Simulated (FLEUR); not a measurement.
# SnSe2: equation of state with RPBE

SnSe2:

```xyz
3
Lattice="3.8110 0.0000 0.0000 -1.9055 3.3004 0.0000 0.0000 0.0000 6.1360" Properties=species:S:1:pos:R:3 pbc="T T T"
Sn    0.0000    0.0000    0.0000
Se    1.9055    1.1001    4.6081
Se    0.0000    2.2003    1.5279
```

* Program: FLEUR MaX-R8.1 (patched build s14)
* Task: equation of state
* Functional: RPBE
* Potentials or basis: all-electron
* Basis: FLAPW
* Kmax: 3.8 1/bohr
* k mesh: 8 × 8 × 5
* Occupations: fermi-dirac, width 0.05 eV
* Spin: no spin polarisation
* Gmax: 11.8 1/bohr
* Muffin-tin radii: Sn 2.34, Se 2.21 bohr
* lmax: Sn 10, Se 9
* Local orbitals a species: Sn 5, Se 4

```json
{"Equilibrium volume": "28.72 Å³/atom (rough: see the caveat)", "Bulk modulus at fixed shape and positions": "51 GPa (rough)"}
```

Energy against volume, from the lowest point:
| volume (Å³/atom) | energy (meV/atom) |
| --- | --- |
| 24.182 | 145.78 |
| 24.697 | 106.81 |
| 25.726 | 48.32 |
| 26.755 | 11.59 |
| 27.270 | 0.00 |

Caveat: the minimum lies near or beyond the end of the volumes run; the plane-wave cutoff is short for the semicore states, which can make moduli rough; the cell was scaled at fixed shape and fractional positions, which overstates the stiffness of a crystal with free parameters, most of all of layers and chains; this functional lacks dispersion, which binds the layers, so the pressure and a relaxed spacing across them are unreliable.
